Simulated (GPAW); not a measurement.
# Ge3Pd (Pm-3m) in GPAW: settings compared

The runs below take Ge3Pd through band structure, equation of state, with PBEsol, LDA.

Everything below comes from runs of GPAW 26.7.0. Logs are shortened: lines on timing, memory, paths and dates and some standing lists are left out, and cuts for length are marked. The log counts tension as positive stress, the text compression.

## Step 1: Starting point

The structure is cubic, space group Pm-3m (No. 221). The conventional cell has a = 4.142 Å, b = 4.142 Å, c = 4.142 Å, α = 90.00°, β = 90.00°, γ = 90.00°. Around Pd (site symmetry m-3m) lie 12 Ge at 2.93 Å. Around Ge (site symmetry 4/mmm) lie 4 Pd at 2.93 Å and 8 Ge at 2.93 Å.

The cell comes from a database or a generator and needn't be the stable form of this composition.

## Step 2: Band structure, PBEsol

Contents of run.py:

```python
from ase import Atoms
from ase.dft.bandgap import bandgap
from ase.io import write
from ase.units import GPa
from gpaw import GPAW, PW, setup_paths

setup_paths.insert(0, '.')

atoms = Atoms(['Pd', 'Ge', 'Ge', 'Ge'],
              cell=[[4.142023, 0.0, 0.0],
                    [0.0, 4.142023, 0.0],
                    [0.0, 0.0, 4.142023]],
              scaled_positions=[[0.0, 0.0, 0.0],
                                [0.5, 0.5, 0.0],
                                [0.5, 0.0, 0.5],
                                [0.0, 0.5, 0.5]],
              pbc=True)

calc = GPAW(mode=PW(600),
            xc='PBEsol',
            kpts={'size': (7, 7, 7), 'gamma': True},
            occupations={'name': 'fermi-dirac', 'width': 0.05},
            nbands=27,
            convergence={'density': 1e-05, 'energy': 1e-05},
            maxiter=150,
            txt='gpaw.txt')
atoms.calc = calc
energy = atoms.get_potential_energy()
forces = atoms.get_forces()
stress = atoms.get_stress()
calc.write('gs.gpw')
write('result.traj', atoms)
print(f'Energy: {energy:.6f} eV')
print('Forces (eV/A):')
print(forces.round(4))
print('Stress (GPa):', (stress / GPa).round(3))
print('Fermi level:', round(calc.get_fermi_level(), 4), 'eV')
print(f'Gap: {bandgap(calc)[0]:.4f} eV, direct: {bandgap(calc, direct=True)[0]:.4f} eV')

path = atoms.cell.bandpath('GXMGRX,MR', npoints=100, eps=1e-4)
bs_calc = calc.fixed_density(kpts=path, symmetry='off', nbands=43,
                             convergence={'bands': 'CBM+6.0', 'eigenstates': 1e-6}, txt='bands.txt')
bs = bs_calc.band_structure()
bs.write('bs.json')
print(f'Gap on the path: {bandgap(bs_calc)[0]:.4f} eV')
```

Potentials or basis: PAW data sets generated in the run's folder for this functional, pw.

On the command line:

```console
$ gpaw-setup -f PBEsol Ge Pd
$ OMP_NUM_THREADS=1 python run.py
```

gpaw.txt:

```text
__  _  _
 | _ |_)|_||  |
 |__||  | ||/\| - 26.7.0

Input parameters:
  mode=PW(ecut=600.0),
  convergence={'density': 1e-05, 'energy': 1e-05},
  kpts=MonkhorstPack(size=(7, 7, 7), gamma=True),
  maxiter=150,
  nbands=27,
  occupations=Occupations(name='fermi-dirac', width=0.05),
  xc=XC(name='PBEsol')

Diagonalizing LCAO Hamiltonian
Converting LCAO to pw mode
    .---------.
   /|         |
  / |         |
 *  |         |
 |Ge|         |
 |  .---------.
 | /  Ge     /
 |/    Ge   /
 Pd--------*

Atoms  # Å, Bohr magnetons
|   | symbol |        x |        y |        z |    initial magnetic moments |
|---|--------|----------|----------|----------|-----------------------------|
| 0 |     Pd | 0.000000 | 0.000000 | 0.000000 | ( 0.0000,  0.0000,  0.0000) |
| 1 |     Ge | 2.071012 | 2.071012 | 0.000000 | ( 0.0000,  0.0000,  0.0000) |
| 2 |     Ge | 2.071012 | 0.000000 | 2.071012 | ( 0.0000,  0.0000,  0.0000) |
| 3 |     Ge | 0.000000 | 2.071012 | 2.071012 | ( 0.0000,  0.0000,  0.0000) |

Unit cell  # Å
| periodic |        x |        y |        z |  lengths |    angles |
|----------|----------|----------|----------|----------|-----------|
|      yes | 4.142023 | 0.000000 | 0.000000 | 4.142023 | 90.000000 |
|      yes | 0.000000 | 4.142023 | 0.000000 | 4.142023 | 90.000000 |
|      yes | 0.000000 | 0.000000 | 4.142023 | 4.142023 | 90.000000 |

Number of symmetries: 48
Symmetry operations  # r_c * U_cc + t_c -> r_c
|    | kind |            matrix            |
|----|------|------------------------------|
|  0 |  E   |  1, 0, 0,  0, 1, 0,  0, 0, 1 |
|  1 |  σ   |  1, 0, 0,  0, 1, 0,  0, 0,-1 |
|  2 |  σ   |  1, 0, 0,  0, 0, 1,  0, 1, 0 |
|  3 |  C4  |  1, 0, 0,  0, 0, 1,  0,-1, 0 |
|  4 |  C4  |  1, 0, 0,  0, 0,-1,  0, 1, 0 |
|  5 |  σ   |  1, 0, 0,  0, 0,-1,  0,-1, 0 |
|  6 |  σ   |  1, 0, 0,  0,-1, 0,  0, 0, 1 |
|  7 |  C2  |  1, 0, 0,  0,-1, 0,  0, 0,-1 |
|  8 |  σ   |  0, 1, 0,  1, 0, 0,  0, 0, 1 |
|  9 |  C2  |  0, 1, 0,  1, 0, 0,  0, 0,-1 |
| 10 |  C3  |  0, 1, 0,  0, 0, 1,  1, 0, 0 |
| 11 |  S6  |  0, 1, 0,  0, 0, 1, -1, 0, 0 |
| 12 |  S6  |  0, 1, 0,  0, 0,-1,  1, 0, 0 |
| 13 |  C3  |  0, 1, 0,  0, 0,-1, -1, 0, 0 |
| 14 |  C4  |  0, 1, 0, -1, 0, 0,  0, 0, 1 |
| 15 |  S4  |  0, 1, 0, -1, 0, 0,  0, 0,-1 |
| 16 |  C3  |  0, 0, 1,  1, 0, 0,  0, 1, 0 |
| 17 |  S6  |  0, 0, 1,  1, 0, 0,  0,-1, 0 |
| 18 |  σ   |  0, 0, 1,  0, 1, 0,  1, 0, 0 |
| 19 |  C4  |  0, 0, 1,  0, 1, 0, -1, 0, 0 |
| 20 |  C2  |  0, 0, 1,  0,-1, 0,  1, 0, 0 |
| 21 |  S4  |  0, 0, 1,  0,-1, 0, -1, 0, 0 |
| 22 |  S6  |  0, 0, 1, -1, 0, 0,  0, 1, 0 |
| 23 |  C3  |  0, 0, 1, -1, 0, 0,  0,-1, 0 |
| 24 |  S6  |  0, 0,-1,  1, 0, 0,  0, 1, 0 |
| 25 |  C3  |  0, 0,-1,  1, 0, 0,  0,-1, 0 |
| 26 |  C4  |  0, 0,-1,  0, 1, 0,  1, 0, 0 |
| 27 |  σ   |  0, 0,-1,  0, 1, 0, -1, 0, 0 |
| 28 |  S4  |  0, 0,-1,  0,-1, 0,  1, 0, 0 |
| 29 |  C2  |  0, 0,-1,  0,-1, 0, -1, 0, 0 |
| 30 |  C3  |  0, 0,-1, -1, 0, 0,  0, 1, 0 |
| 31 |  S6  |  0, 0,-1, -1, 0, 0,  0,-1, 0 |
| 32 |  C4  |  0,-1, 0,  1, 0, 0,  0, 0, 1 |
| 33 |  S4  |  0,-1, 0,  1, 0, 0,  0, 0,-1 |
| 34 |  S6  |  0,-1, 0,  0, 0, 1,  1, 0, 0 |
| 35 |  C3  |  0,-1, 0,  0, 0, 1, -1, 0, 0 |
| 36 |  C3  |  0,-1, 0,  0, 0,-1,  1, 0, 0 |
| 37 |  S6  |  0,-1, 0,  0, 0,-1, -1, 0, 0 |
| 38 |  σ   |  0,-1, 0, -1, 0, 0,  0, 0, 1 |
| 39 |  C2  |  0,-1, 0, -1, 0, 0,  0, 0,-1 |
| 40 |  σ   | -1, 0, 0,  0, 1, 0,  0, 0, 1 |
| 41 |  C2  | -1, 0, 0,  0, 1, 0,  0, 0,-1 |
| 42 |  C2  | -1, 0, 0,  0, 0, 1,  0, 1, 0 |
| 43 |  S4  | -1, 0, 0,  0, 0, 1,  0,-1, 0 |
| 44 |  S4  | -1, 0, 0,  0, 0,-1,  0, 1, 0 |
| 45 |  C2  | -1, 0, 0,  0, 0,-1,  0,-1, 0 |
| 46 |  C2  | -1, 0, 0,  0,-1, 0,  0, 0, 1 |
| 47 |  i   | -1, 0, 0,  0,-1, 0,  0, 0,-1 |

BZ-sampling:
  Number of BZ points: 343
  Number of IBZ points: 20

  Monkhorst-Pack size: [7, 7, 7]
  Monkhorst-Pack shift: [0, 0, 0]

K-points  # in reciprocal-cell coordinates
|     |                                coordinates |     weight |
|-----|--------------------------------------------|------------|
|   0 | (  0.00000000,   0.00000000,   0.00000000) | 0.00291545 |
|   1 | (  0.14285714,   0.00000000,   0.00000000) | 0.01749271 |
|   2 | (  0.14285714,   0.14285714,   0.00000000) | 0.03498542 |
|   3 | (  0.14285714,   0.14285714,   0.14285714) | 0.02332362 |
|   4 | (  0.28571429,   0.00000000,   0.00000000) | 0.01749271 |
|   5 | (  0.28571429,   0.14285714,   0.00000000) | 0.06997085 |
|   6 | (  0.28571429,   0.14285714,   0.14285714) | 0.06997085 |
|   7 | (  0.28571429,   0.28571429,   0.00000000) | 0.03498542 |
|   8 | (  0.28571429,   0.28571429,   0.14285714) | 0.06997085 |
|   9 | (  0.28571429,   0.28571429,   0.28571429) | 0.02332362 |
| ... |                                            |            |
|  19 | (  0.42857143,   0.42857143,   0.42857143) | 0.02332362 |

Plane wave coefficients: 2392
Cutoff: 600.0 eV

Spin-components: 1 (collinear spins)
Bands:           27
Projectors:      21
Spin-degeneracy: 2
Datatype:        complex128

Parallelization:
  kpt:    1
  domain: 1
  band:   1

Density:
  Valence electrons: 28.0
  Components: 1
  Grid points: [24 24 24]
  Charge: 0.0  # |e|

Potential:
  Grid points: [24 24 24]

species:
  Pd:
    name:    Palladium
    Z:       46.0
    valence: 16
    core:    30
    charge:  0.0  # [|e|]
    compensation charges:
      type: gauss
      rc: 0.38  # [Å]
      lmax: 2
    cutoffs:
      filter: 2.38  # [Å]
      core: 2.28  # [Å]
    projectors
    | kind |    occ | energy [eV] | rcut [Å] |
    |------|--------|-------------|----------|
    |   5s |  0.000 |      -3.290 |    1.228 |
    |   4p |  6.000 |     -51.151 |    1.360 |
    |   5p |  0.000 |      -0.235 |    1.360 |
    |   4d | 10.000 |      -4.049 |    1.228 |
    |    s |        |      23.922 |    1.228 |
    |    d |        |      23.162 |    1.228 |

    Using partial waves for Pd as LCAO basis

  Ge:
    name:    Germanium
    Z:       32.0
    valence: 4
    core:    28
    charge:  0.0  # [|e|]
    compensation charges:
      type: gauss
      rc: 0.32  # [Å]
      lmax: 2
    cutoffs:
      filter: 1.77  # [Å]
      core: 3.42  # [Å]
    projectors
    | kind |    occ | energy [eV] | rcut [Å] |
    |------|--------|-------------|----------|
    |   4s |  2.000 |     -11.738 |    1.005 |
    |   4p |  2.000 |      -3.898 |    1.005 |
    |    s |        |      15.473 |    1.005 |
    |    p |        |      23.314 |    1.005 |
    |    d |        |       0.000 |    1.005 |

    Using partial waves for Ge as LCAO basis

Reference energy: -308327.880000  # eV

eigensolver:
  PPCG
  Converge bands: occupied
  niter=2

density mixing:
  MSR1-Mixer
  Pratt-step length: 0.05
  Maximum mixing coefficient: 0.75
  Old densities: 10
  SVD Regularization: 0.005
  Good broyden scale: 1.0
  Trust region scale: 1.0
  Backstep threshold: 4.0
  History deletion threshold: 6.0
  Fourier metric: weight=20.0, sigma=0.015

occupation numbers:
  Fermi-Dirac:
    width: 0.0500  # eV

poisson solver:
  ecut: 4800.0  # eV

xc functional:
  name: PBEsol with 2 nearest neighbor stencil

convergence criteria:
- Maximum integral of absolute [dens]ity change: 1e-05 electrons / valence electron
- Maximum [total energy] change in last 3 cyles: 1e-05 eV / valence electron
- Maximum integral of absolute [eigenst]ate change: 4e-08 eV^2 / valence electron
maximum number of iterations: 150

SCF iterations
|iter     | |      energy | eigst |  dens |
|---------|-|-------------|-------|-------|
|iter:   1| |  -22.463809 | +0.38 |       |
|iter:   2| |  -20.363393 | -1.40 | -0.80 |
|iter:   3| |  -19.347411 | -1.24 | -1.03 |
|iter:   4| |  -19.259397 | -2.28 | -1.38 |
|iter:   5| |  -19.221007 | -2.28 | -1.58 |
|iter:   6| |  -19.213041 | -3.60 | -2.17 |
|iter:   7| |  -19.211280 | -3.81 | -2.51 |
|iter:   8| |  -19.211276 | -5.70 | -3.24 |
|iter:   9| |  -19.211284c| -6.02 | -3.61 |
|iter:  10| |  -19.211284c| -7.48c| -4.51 |
|iter:  11| |  -19.211284c| -7.69c| -5.08c|

Converged in 11 steps
Energy contributions relative to reference atoms: (reference = -308327.880000)

Energy contributions:
  Kinetic:          14.623684
  Coulomb:         -17.526949
  Zero:             -0.208502
  External:          0.000000
  Xc:              -16.090804
  Entropy:          -0.017426
  Spinorbit:         0.000000
  ----------------------------
  Free energy:     -19.219997
  Extrapolated:    -19.211284

dipole moment: (-25.787649, -25.787649, -25.787649)  # |e|*Ang

Fermi level: 8.279
Eigenvalues  # (at kpt = [0.000, 0.000, 0.000])
| band index |      eig [eV] | occ [0-2] |
|------------|---------------|-----------|
|          0 |       -41.689 |     2.000 |
|        ... |               |           |
|          6 |         4.797 |     2.000 |
|          7 |         4.797 |     2.000 |
|          8 |         4.797 |     2.000 |
|          9 |         5.631 |     2.000 |
|         10 |         5.631 |     2.000 |
|         11 |         5.631 |     2.000 |
[... 8 lines left out ...]
|         20 |        13.900 |     0.000 |
|         21 |        17.196 |     0.000 |
|        ... |               |           |
|         26 |        18.956 |     0.000 |

No gap
No difference between direct/indirect transitions

Forces  # eV/Ang
|        x |        y |       z |
|----------|----------|---------|
| -0.00000 | -0.00000 | 0.00000 |  # Pd   0
|  0.00000 |  0.00000 | 0.00000 |  # Ge   1
|  0.00000 |  0.00000 | 0.00000 |  # Ge   2
|  0.00000 |  0.00000 | 0.00000 |  # Ge   3

Stress tensor  # eV/Ang^3
|         x |         y |        z |
|-----------|-----------|----------|
|  0.029951 | -0.000000 | 0.000000 |
| -0.000000 |  0.029951 | 0.000000 |
|  0.000000 |  0.000000 | 0.029951 |

# Writing to gs.gpw (mode='')
```

Run time: 95 s. Hardware: 1 thread of Intel Xeon Platinum 8488C (Sapphire Rapids), shared host; peak memory 0.43 GiB.

What came out:

| Property | Result |
| --- | --- |
| Free energy | -19.2200 eV |
| Pressure | -4.8 GPa |
| Band gap along the path | none (metal or under the smearing width) |

Levels at the corners of the path, in eV from the Fermi level:
```
point  band 11  band 12  band 13  band 14  band 15  band 16  band 17  band 18
    Γ    -2.65    -2.65    -1.55    -1.55     0.81     2.99     2.99     2.99
    X    -2.38    -0.32    -0.32    -0.02    -0.02     0.35     0.81     2.70
    M    -2.09    -2.06    -0.14     0.08     0.96     0.96     2.45     2.45
    Γ    -2.65    -2.65    -1.55    -1.55     0.81     2.99     2.99     2.99
    R    -2.28    -2.28    -1.56    -1.56    -1.56    -0.36     7.46     7.46
    X    -2.38    -0.32    -0.32    -0.02    -0.02     0.35     0.81     2.70
    M    -2.09    -2.06    -0.14     0.08     0.96     0.96     2.45     2.45
    R    -2.28    -2.28    -1.56    -1.56    -1.56    -0.36     7.46     7.46
```

## Step 3: Band structure, LDA

Edit run.py of step 2 so:

```diff
@@ -4,5 +4,3 @@
 from ase.units import GPa
-from gpaw import GPAW, PW, setup_paths
-
-setup_paths.insert(0, '.')
+from gpaw import GPAW, PW
 
@@ -19,3 +17,3 @@
 calc = GPAW(mode=PW(600),
-            xc='PBEsol',
+            xc='LDA',
             kpts={'size': (7, 7, 7), 'gamma': True},
```

Potentials or basis: the program's PAW data sets (release 1.2.1) made for this functional, pw.

On the command line:

```console
$ OMP_NUM_THREADS=1 python run.py
```

Run time: 86 s. Hardware: 1 thread of Intel Xeon Platinum 8488C (Sapphire Rapids), shared host; peak memory 0.43 GiB.

It converged, with:

* Free energy: -20.4508 eV
* Pressure: -7.1 GPa
* Band gap along the path: none (metal or under the smearing width)

Levels at the corners of the path, in eV from the Fermi level:
```
point  band 10  band 11  band 12  band 13  band 14  band 15  band 16  band 17  band 18  band 19
    Γ    -2.63    -2.63    -2.63    -1.58    -1.58     0.85     2.98     2.98     2.98     5.59
    X    -2.59    -2.36    -0.28    -0.28     0.01     0.01     0.27     0.87     2.74     5.84
    M    -2.35    -2.07    -2.04    -0.18     0.12     0.95     0.95     2.47     2.47     5.16
    Γ    -2.63    -2.63    -2.63    -1.58    -1.58     0.85     2.98     2.98     2.98     5.59
    R    -4.30    -2.26    -2.26    -1.57    -1.57    -1.57    -0.35     7.38     7.38     7.47
    X    -2.59    -2.36    -0.28    -0.28     0.01     0.01     0.27     0.87     2.74     5.84
    M    -2.35    -2.07    -2.04    -0.18     0.12     0.95     0.95     2.47     2.47     5.16
    R    -4.30    -2.26    -2.26    -1.57    -1.57    -1.57    -0.35     7.38     7.38     7.47
```

## Step 4: Equation of state, LDA

Contents of run.py:

```python
from ase import Atoms
from ase.eos import EquationOfState
from ase.io import Trajectory
from ase.units import GPa
from gpaw import GPAW, PW

atoms = Atoms(['Pd', 'Ge', 'Ge', 'Ge'],
              cell=[[4.142023, 0.0, 0.0],
                    [0.0, 4.142023, 0.0],
                    [0.0, 0.0, 4.142023]],
              scaled_positions=[[0.0, 0.0, 0.0],
                                [0.5, 0.5, 0.0],
                                [0.5, 0.0, 0.5],
                                [0.0, 0.5, 0.5]],
              pbc=True)

traj = Trajectory('eos.traj', 'w')
volumes, energies = [], []
for x in [0.94, 0.96, 0.98, 1.0, 1.02, 1.04, 1.06]:
    a = atoms.copy()
    a.set_cell(atoms.cell * x**(1 / 3), scale_atoms=True)
    calc = GPAW(mode=PW(600),
                xc='LDA',
                kpts={'size': (7, 7, 7), 'gamma': True},
                occupations={'name': 'fermi-dirac', 'width': 0.05},
                nbands=27,
                convergence={'density': 1e-05, 'energy': 1e-05},
                maxiter=150,
                txt=f'eos-{x:.2f}.txt')
    a.calc = calc
    energies.append(a.get_potential_energy(force_consistent=True))
    volumes.append(a.get_volume())
    p = -a.get_stress()[:3].mean() / GPa
    calc.write(f'eos-{x:.2f}.gpw')
    traj.write(a)
    print(f'{x:.2f} {volumes[-1]:10.4f} A^3 {energies[-1]:14.6f} eV {p:9.3f} GPa', flush=True)

v0, e0, B = EquationOfState(volumes, energies, eos='birchmurnaghan').fit()
print(f'V0 = {v0:.4f} A^3, E0 = {e0:.6f} eV, B0 = {B / GPa:.2f} GPa')
```

On the command line:

```console
$ OMP_NUM_THREADS=1 python run.py
```

Run time: 2.2 min. Hardware: 1 thread of Intel Xeon Platinum 8488C (Sapphire Rapids), shared host; peak memory 0.25 GiB.

It converged, with:

| Quantity | Value |
| --- | --- |
| Equilibrium volume | 16.44 Å³/atom (rough: see the caveat) |
| Bulk modulus | 110 GPa (rough) |

Energy against volume, from the lowest point:
```
volume (Å³/atom)  energy (meV/atom)
          16.700               0.00
          17.055               5.97
          17.410              16.16
          17.766              30.05
          18.121              47.20
          18.476              67.20
          18.831              89.70
```

Caveat: the minimum lies near or beyond the end of the volumes run.

## Step 5: Summary

| task | level | potentials or basis | band path | band points | pressure (GPa) |
| --- | --- | --- | --- | --- | --- |
| band structure | PBEsol | PAW data sets generated in the run's folder for this functional, pw | GXMGRX,MR | 100 | -4.8 |
| band structure | LDA | the program's PAW data sets (release 1.2.1) made for this functional, pw | GXMGRX,MR | 100 | -7.1 |
| equation of state | LDA | the program's PAW data sets (release 1.2.1) made for this functional, pw | - | - | - |

Alike in all rows: no spin polarisation; cell as given; k mesh 7 × 7 × 7; cutoff (eV) 600; smearing fermi-dirac 0.05 eV.

Caveats: the minimum lies near or beyond the end of the volumes run (some runs).

Total energies depend on the potentials used, so only differences within one code and one set of settings carry meaning.
